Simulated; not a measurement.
# Cu3O2 (I4/mmm): notebook, part 2 of 2

The steps go on from the part before.

## 3. Relaxation of cell and atoms, PBEsol, target pressure 10 GPa, at which the enthalpy is minimised

The input, input.yaml:

```yaml
crystal:
  lattice:
    - [-2.022982, 2.022982, 3.673617]
    - [2.022982, -2.022982, 3.673617]
    - [2.022982, 2.022982, -3.673617]
  atoms:
    - { symbol: Cu, position: [0.0, 0.0, 0.0] }
    - { symbol: Cu, position: [0.75, 0.25, 0.5] }
    - { symbol: Cu, position: [0.25, 0.75, 0.5] }
    - { symbol: O, position: [0.5, 0.0, 0.5] }
    - { symbol: O, position: [0.0, 0.5, 0.5] }
hamiltonian:
  xc: pbesol
  pseudopotentials: { kind: paw }
kpoints:
  mp_grid: { grid: [9, 9, 9] }
scf:
  occupations: { method: fermi_dirac, width: 0.05 }
output:
  forces: true
  stress: true
  eigenvalues: true
  write_density: true
  write_potential: true
  elf: true
  volumetric_format: npy
relax:
  f_tol: 0.01
  max_steps: 40
  cell: { stress_tol: 0.05, p_target: 10.0 }
```

Potentials or basis: built-in PAW.

Command:

```bash
$ dft run input.yaml --threads 2 --pin off --max-ram 5632MiB --backend cpu --events-out ev --progress --plain --runs-dir out
```

Standard output:

```text
Warning: RAYON_NUM_THREADS=2 ignored (pool sized by the plan → 2); use --threads N
Engine: dft, x86_64-unknown-linux-gnu
Pseudopotentials: kind: paw
Pseudopotential: Cu, paw, valence charge 19, recommended cutoff 420 eV (normal), Cu.paw
Pseudopotential: O, paw, valence charge 6, recommended cutoff 420 eV (normal), O.paw
Functional definition: PBEsol
  exchange = pbesol_x
  correlation = pbesol_c
Crystal: 5 atoms, lattice volume = 60.136 Å³
Basis set: ecut = 420 eV, 1209 PW (Γ), exchange–correlation on 64×64×64 points (8 copies of the dense FFT grid, shifted against one another)
Bands: 42, of which v1, the nominal top of the filled ones, is band 35 counted from 1 (34 counted from 0)
Symmetry: 16 space group operations
Space group: I4/mmm (ITA 139), of the structure as read, at distance tolerance 3.9e-5 Å
k-points: 75 of 729
Non-local potential: Cu, projectors of the file, l = 0: 3, l = 1: 2, l = 2: 3, l = 3: 1
Non-local potential: O, projectors of the file, l = 0: 2, l = 1: 2, l = 2: 1
PAW form: soft (Blöchl's): semilocal exchange-correlation on the pseudo side does not see the compensation charge
PAW frozen core: Cu, regenerated for the run's functional, and the local potential with it (the file was generated under x = pbe(κ = 0.804, μ = 0.2195149727645171), c = pbe(β = 0.06672455060314922))
PAW frozen core: O, regenerated for the run's functional, and the local potential with it (the file was generated under x = pbe(κ = 0.804, μ = 0.2195149727645171), c = pbe(β = 0.06672455060314922))
PAW one-centre angular grid: Cu, 590 points (default); XC on 64 Gauss nodes
PAW one-centre angular grid: O, 110 points (default); XC on 64 Gauss nodes
Initial density: superposition of atomic densities (neutral atoms: chi_scale 0, normalization atom), corrected by the library's trained network
Initial wavefunctions: pseudopotential atomic-orbital guess
Functional: x = pbesol(κ = 0.804, μ = 0.12345679012345678), c = pbesol(β = 0.046)
[... 109 lines left out ...]
  E_vxc        = -530.442440  (∫ρ·V_xc dr)
  E_paw        = -5183.596953  (= ΣΔE_a)
  E_vpaw       = -1418.080568  (= ΣTr[D̂ρ^β])
  E_aug_tail   = 0.005480  (compensation charges beyond the density's cutoff)
  E_ewald      = -9604.147055
  E_core_change = 0.689182  (= ΣΔE_core)
  E_smearing   = -0.014402  (= −TS)
  E_closure    = 0.000000  (closes the sum)
  Σ components = -20884.416862   (vs F -20884.416862, Δ=0.00e0)
--- Forces (eV/Å), atoms counted from 1 ---
  atom   1  Cu    -0.00000000     0.00000000     0.00000000
  atom   2  Cu     0.00000000    -0.00000000     0.00000000
  atom   3  Cu    -0.00000000    -0.00000000    -0.00000000
  atom   4  O     -0.00000000     0.00000000     0.00000000
  atom   5  O      0.00000000    -0.00000000     0.00000000
  max |Σ_I F_I| component: 6.94e-18 eV/Å
--- Stress (GPa, compression-positive) ---
        9.993847       0.000000       0.000000
        0.000000       9.993847      -0.000000
        0.000000      -0.000000       9.992854
  P = ⅓ Tr σ = 9.9935 GPa (99.935 kbar)
--- Band table (eV; the first three rows and the last of 75) ---
  k-point 0: bands = ["-100.0178", "-99.5469", "-99.5432", "-57.5665", "-57.5665", "-57.5182", "-57.2838", "-57.2824", "-56.9963", "-56.9963", "-56.9715", "-56.9715", "-7.3807", "-5.7592", "5.4203", "6.2278", "6.2278", "6.8536", "7.1365", "8.9630", "9.0977", "9.0977", "9.2002", "9.9841", "9.9855", "9.9855", "10.0045", "10.2474", "10.5004", "10.5004", "10.8205", "11.0567", "11.5687", "11.5687", "13.1163", "13.1825", "17.8035", "17.8035", "20.0847", "20.1720", "23.5712", "23.9492"]
  k-point 1: bands = ["-100.0178", "-99.5466", "-99.5435", "-57.5667", "-57.5665", "-57.5180", "-57.2839", "-57.2824", "-56.9965", "-56.9932", "-56.9747", "-56.9713", "-7.2915", "-5.8006", "5.3240", "5.9941", "6.2534", "6.8567", "7.2492", "8.6685", "9.1245", "9.1558", "9.2868", "9.4957", "9.5151", "10.0362", "10.4529", "10.4664", "10.4711", "10.5802", "10.9484", "11.1769", "11.6241", "11.6852", "12.9144", "13.3675", "16.6815", "18.3130", "20.4690", "21.2716", "24.0294", "24.1863"]
  k-point 2: bands = ["-100.0177", "-99.5461", "-99.5440", "-57.5673", "-57.5665", "-57.5174", "-57.2840", "-57.2824", "-56.9969", "-56.9853", "-56.9828", "-56.9707", "-7.0545", "-5.9024", "5.0883", "5.4321", "6.2414", "6.8712", "7.1816", "8.2202", "9.1361", "9.2913", "9.3082", "9.4510", "9.5188", "10.1636", "10.3071", "10.4337", "10.4988", "10.7100", "10.7385", "11.6606", "11.7600", "12.4096", "12.6327", "13.8099", "15.0764", "19.3295", "21.3476", "22.3991", "22.4096", "25.0727"]
  k-point 74: bands = ["-100.0177", "-99.5468", "-99.5433", "-57.5668", "-57.5667", "-57.5156", "-57.2866", "-57.2821", "-56.9953", "-56.9952", "-56.9724", "-56.9723", "-6.8880", "-6.1939", "4.0231", "6.5442", "6.8132", "8.0351", "8.0631", "8.5341", "8.6131", "8.7160", "8.7265", "8.9435", "9.3964", "9.7918", "10.1497", "10.3109", "10.5537", "10.6065", "10.7454", "10.9927", "11.2849", "12.1639", "12.1937", "16.6957", "17.3456", "18.3331", "19.2125", "20.5526", "23.9278", "25.9680"]
--- Relaxed structure (5 steps of the walk, 5 accepted, 2 SCFs on fresh bases) ---
  F+E_penalty+E_count = -20884.41686247 eV   max|allowed force component| = 7.980e-18 eV/Å   (the final SCF, on the basis selected at the relaxed cell)
  cell:  # Å, volume = 53.3171 Å³
    - [-1.9215975299591244, 1.9215975299591244, 3.609786568979445]
    - [1.9215975299591244, -1.9215975299591244, 3.609786568979445]
    - [1.9215975299591244, 1.9215975299591244, -3.609786568979445]
  atoms:
    - { symbol: Cu, position: [-5.950157812783416e-37, 1.5619164258556474e-35, 1.5024148477278132e-35] }
    - { symbol: Cu, position: [0.75, 0.25, 0.49999999999999994] }
    - { symbol: Cu, position: [0.25, 0.75, 0.49999999999999994] }
    - { symbol: O, position: [0.49999999999999994, -1.045090322644735e-34, 0.49999999999999994] }
    - { symbol: O, position: [-7.441474331864417e-35, 0.49999999999999994, 0.49999999999999994] }
```

It took 13 s on 2 threads of AMD EPYC 9R45 (Zen 5), shared host; peak memory 0.52 GiB.

Results:

| Item | Value |
| --- | --- |
| Free energy | -20884.4169 eV |
| Relaxed volume | 10.66 Å³/atom |
| Relaxed cell | a = 4.518 Å, b = 4.518 Å, c = 4.518 Å, α = 129.66°, β = 129.66°, γ = 73.95° |
| Space group after relaxing (to 0.05 Å) | I4/mmm (No. 139) |
| Energy change on relaxing (the enthalpy is what falls) | +11.3 meV/atom |
| Ionic steps | 7 |
| Pressure after relaxing | 10.0 GPa |
| Band gap on the k mesh | none (metal or under the smearing width) |

Step by step:
| step | energy change (eV) | largest force (eV/Å) | volume (Å³) |
| --- | --- | --- | --- |
| 1 | 0.0000 | 0.0000 | 60.14 |
| 2 | -0.0597 | 0.0000 | 56.29 |
| 3 | 0.0826 | 0.0000 | 52.72 |
| 4 | 0.0353 | 0.0000 | 53.44 |
| 5 | 0.0491 | 0.0000 | 53.44 |
| 6 | 0.0560 | 0.0000 | 53.32 |
| 7 | 0.0564 | 0.0000 | 53.32 |

Final structure:
```
CELL_PARAMETERS angstrom
-1.92160 1.92160 3.60979
1.92160 -1.92160 3.60979
1.92160 1.92160 -3.60979
ATOMIC_POSITIONS crystal
Cu 0.00000 0.00000 0.00000
Cu 0.75000 0.25000 0.50000
Cu 0.25000 0.75000 0.50000
O 0.50000 0.00000 0.50000
O 0.00000 0.50000 0.50000
```

Caveat: the plane-wave basis is chosen anew once the cell has moved, so the energies of steps on either side of that aren't comparable; the pressure holds a Pulay correction of +0.6 GPa for the finite cutoff; an odd number of electrons without spin polarisation forces a metal; a magnetic or distorted state may lie lower; the run has no spin polarisation; semilocal functionals often make such compounds metallic where correlation or magnetic order opens a gap, which also shifts bond lengths; the PAW data sets come from PBE, with cores solved anew for the run's functional, which leaves a small shift of forces and pressure.

## 4. Relaxation of cell and atoms, PBEsol, target pressure 20 GPa, at which the enthalpy is minimised

input.yaml: that of step 3 with these lines changed.

```diff
@@ -22,6 +22,2 @@
   eigenvalues: true
-  write_density: true
-  write_potential: true
-  elf: true
-  volumetric_format: npy
 relax:
@@ -29,2 +25,2 @@
   max_steps: 40
-  cell: { stress_tol: 0.05, p_target: 10.0 }
+  cell: { stress_tol: 0.05, p_target: 20.0 }
```

Command:

```bash
$ dft run input.yaml --threads 2 --pin off --max-ram 5632MiB --backend cpu --events-out ev --progress --plain --runs-dir out
```

Run time: 14 s. Hardware: 2 threads of AMD EPYC 9R45 (Zen 5), shared host; peak memory 0.53 GiB.

The run converged. Its results:

* Free energy: -20884.1689 eV
* Relaxed volume: 10.12 Å³/atom
* Relaxed cell: a = 4.464 Å, b = 4.464 Å, c = 4.464 Å, α = 130.24°, β = 130.24°, γ = 73.03°
* Space group after relaxing (to 0.05 Å): I4/mmm (No. 139)
* Energy change on relaxing (the enthalpy is what falls): +60.9 meV/atom
* Ionic steps: 8
* Pressure after relaxing: 20.0 GPa
* Band gap on the k mesh: none (metal or under the smearing width)

The path:
| step | energy change (eV) | largest force (eV/Å) | volume (Å³) |
| --- | --- | --- | --- |
| 1 | 0.0000 | 0.0000 | 60.14 |
| 2 | 0.0116 | 0.0000 | 53.87 |
| 3 | 0.4332 | 0.0000 | 49.58 |
| 4 | 0.2717 | 0.0000 | 50.75 |
| 5 | 0.2742 | 0.0000 | 50.73 |
| 6 | 0.2906 | 0.0000 | 50.73 |
| 7 | 0.3040 | 0.0000 | 50.62 |
| 8 | 0.3044 | 0.0000 | 50.62 |

Final structure:
```yaml
crystal:
  lattice:
    - [-1.87812, 1.87812, 3.58766]
    - [1.87812, -1.87812, 3.58766]
    - [1.87812, 1.87812, -3.58766]
  atoms:
    - { symbol: Cu, position: [0.00000, 0.00000, 0.00000] }
    - { symbol: Cu, position: [0.75000, 0.25000, 0.50000] }
    - { symbol: Cu, position: [0.25000, 0.75000, 0.50000] }
    - { symbol: O, position: [0.50000, 0.00000, 0.50000] }
    - { symbol: O, position: [0.00000, 0.50000, 0.50000] }
```

Levels at points of the mesh, in eV from the Fermi level:
| k point | band 33 | band 34 | band 35 | band 36 | band 37 | band 38 |
| --- | --- | --- | --- | --- | --- | --- |
| (0.00, 0.00, 0.00) | -1.26 | -1.26 | 0.48 | 0.54 | 5.18 | 5.18 |

Caveat: the volume moved by over 15 %; the plane-wave basis is chosen anew once the cell has moved, so the energies of steps on either side of that aren't comparable; the pressure holds a Pulay correction of +0.6 GPa for the finite cutoff; an odd number of electrons without spin polarisation forces a metal; a magnetic or distorted state may lie lower; the run has no spin polarisation; semilocal functionals often make such compounds metallic where correlation or magnetic order opens a gap, which also shifts bond lengths; the PAW data sets come from PBE, with cores solved anew for the run's functional, which leaves a small shift of forces and pressure. With open d or f shells a metallic result of PBEsol can be an artefact of self-interaction; +U or a hybrid may open a gap.

## 5. Relaxation of cell and atoms, PBEsol, target pressure 30 GPa, at which the enthalpy is minimised

input.yaml: that of step 4 with these lines changed.

```diff
@@ -25,2 +25,2 @@
   max_steps: 40
-  cell: { stress_tol: 0.05, p_target: 20.0 }
+  cell: { stress_tol: 0.05, p_target: 30.0 }
```

Command:

```bash
$ dft run input.yaml --threads 2 --pin off --max-ram 5632MiB --backend cpu --events-out ev --progress --plain --runs-dir out
```

It took 13 s on 2 threads of AMD EPYC 9R45 (Zen 5), shared host; peak memory 0.52 GiB.

The run converged. Its results:

```yaml
Free_energy: -20883.8516 eV
Relaxed_volume: 9.71 Å³/atom
Relaxed_cell: a = 4.419 Å, b = 4.419 Å, c = 4.419 Å, α = 130.64°, β = 130.64°, γ = 72.39°
Space_group_after_relaxing_to_0.05_Å: I4/mmm (No. 139)
Energy_change_on_relaxing_the_enthalpy_is_what_falls: +124.3 meV/atom
Ionic_steps: 8
Pressure_after_relaxing: 30.0 GPa
Band_gap_on_the_k_mesh: none (metal or under the smearing width)
```

Step by step:
```tsv
step	energy change (eV)	largest force (eV/Å)	volume (Å³)
1	0.0000	0.0000	60.14
2	0.0501	0.0000	53.23
3	0.8458	0.0000	47.40
4	0.5785	0.0000	48.71
5	0.5855	0.0000	48.67
6	0.6033	0.0000	48.67
7	0.6213	0.0000	48.57
8	0.6217	0.0000	48.57
```

Final structure:
```xyz
5
Lattice="-1.8452 1.8452 3.5663 1.8452 -1.8452 3.5663 1.8452 1.8452 -3.5663" Properties=species:S:1:pos:R:3 pbc="T T T"
Cu    0.0000    0.0000    0.0000
Cu    0.0000    1.8452    1.7832
Cu    1.8452    0.0000    1.7832
O     0.0000    1.8452    0.0000
O     1.8452    0.0000    0.0000
```

Levels at points of the mesh, in eV from the Fermi level:
| k point | band 32 | band 33 | band 34 | band 35 | band 36 | band 37 | band 38 | band 39 |
| --- | --- | --- | --- | --- | --- | --- | --- | --- |
| (0.00, 0.00, 0.00) | -1.76 | -1.42 | -1.42 | 0.48 | 0.55 | 5.19 | 5.19 | 7.77 |

Caveat: the volume moved by over 15 %; the plane-wave basis is chosen anew once the cell has moved, so the energies of steps on either side of that aren't comparable; the pressure holds a Pulay correction of +0.6 GPa for the finite cutoff; an odd number of electrons without spin polarisation forces a metal; a magnetic or distorted state may lie lower; the run has no spin polarisation; semilocal functionals often make such compounds metallic where correlation or magnetic order opens a gap, which also shifts bond lengths; the PAW data sets come from PBE, with cores solved anew for the run's functional, which leaves a small shift of forces and pressure.

## 6. Overview

```tsv
cell	target pressure (GPa)	gap on the mesh (eV)	pressure (GPa)
relaxed to 5 GPa	5	none	5.0
relaxed to 10 GPa	10	none	10.0
relaxed to 20 GPa	20	none	20.0
relaxed to 30 GPa	30	none	30.0
```

Alike in all rows: task relaxation of cell and atoms; level PBEsol; potentials or basis built-in PAW; no spin polarisation; k mesh 9 × 9 × 9; cutoff (eV) 420; smearing fermi-dirac 0.05 eV.

Caveats: the plane-wave basis is chosen anew once the cell has moved, so the energies of steps on either side of that aren't comparable; an odd number of electrons without spin polarisation forces a metal; a magnetic or distorted state may lie lower; the run has no spin polarisation; semilocal functionals often make such compounds metallic where correlation or magnetic order opens a gap, which also shifts bond lengths; the PAW data sets come from PBE, with cores solved anew for the run's functional, which leaves a small shift of forces and pressure; the volume moved by over 15 % (some runs).

Total energies depend on the potentials used, so only differences within one code and one set of settings carry meaning.
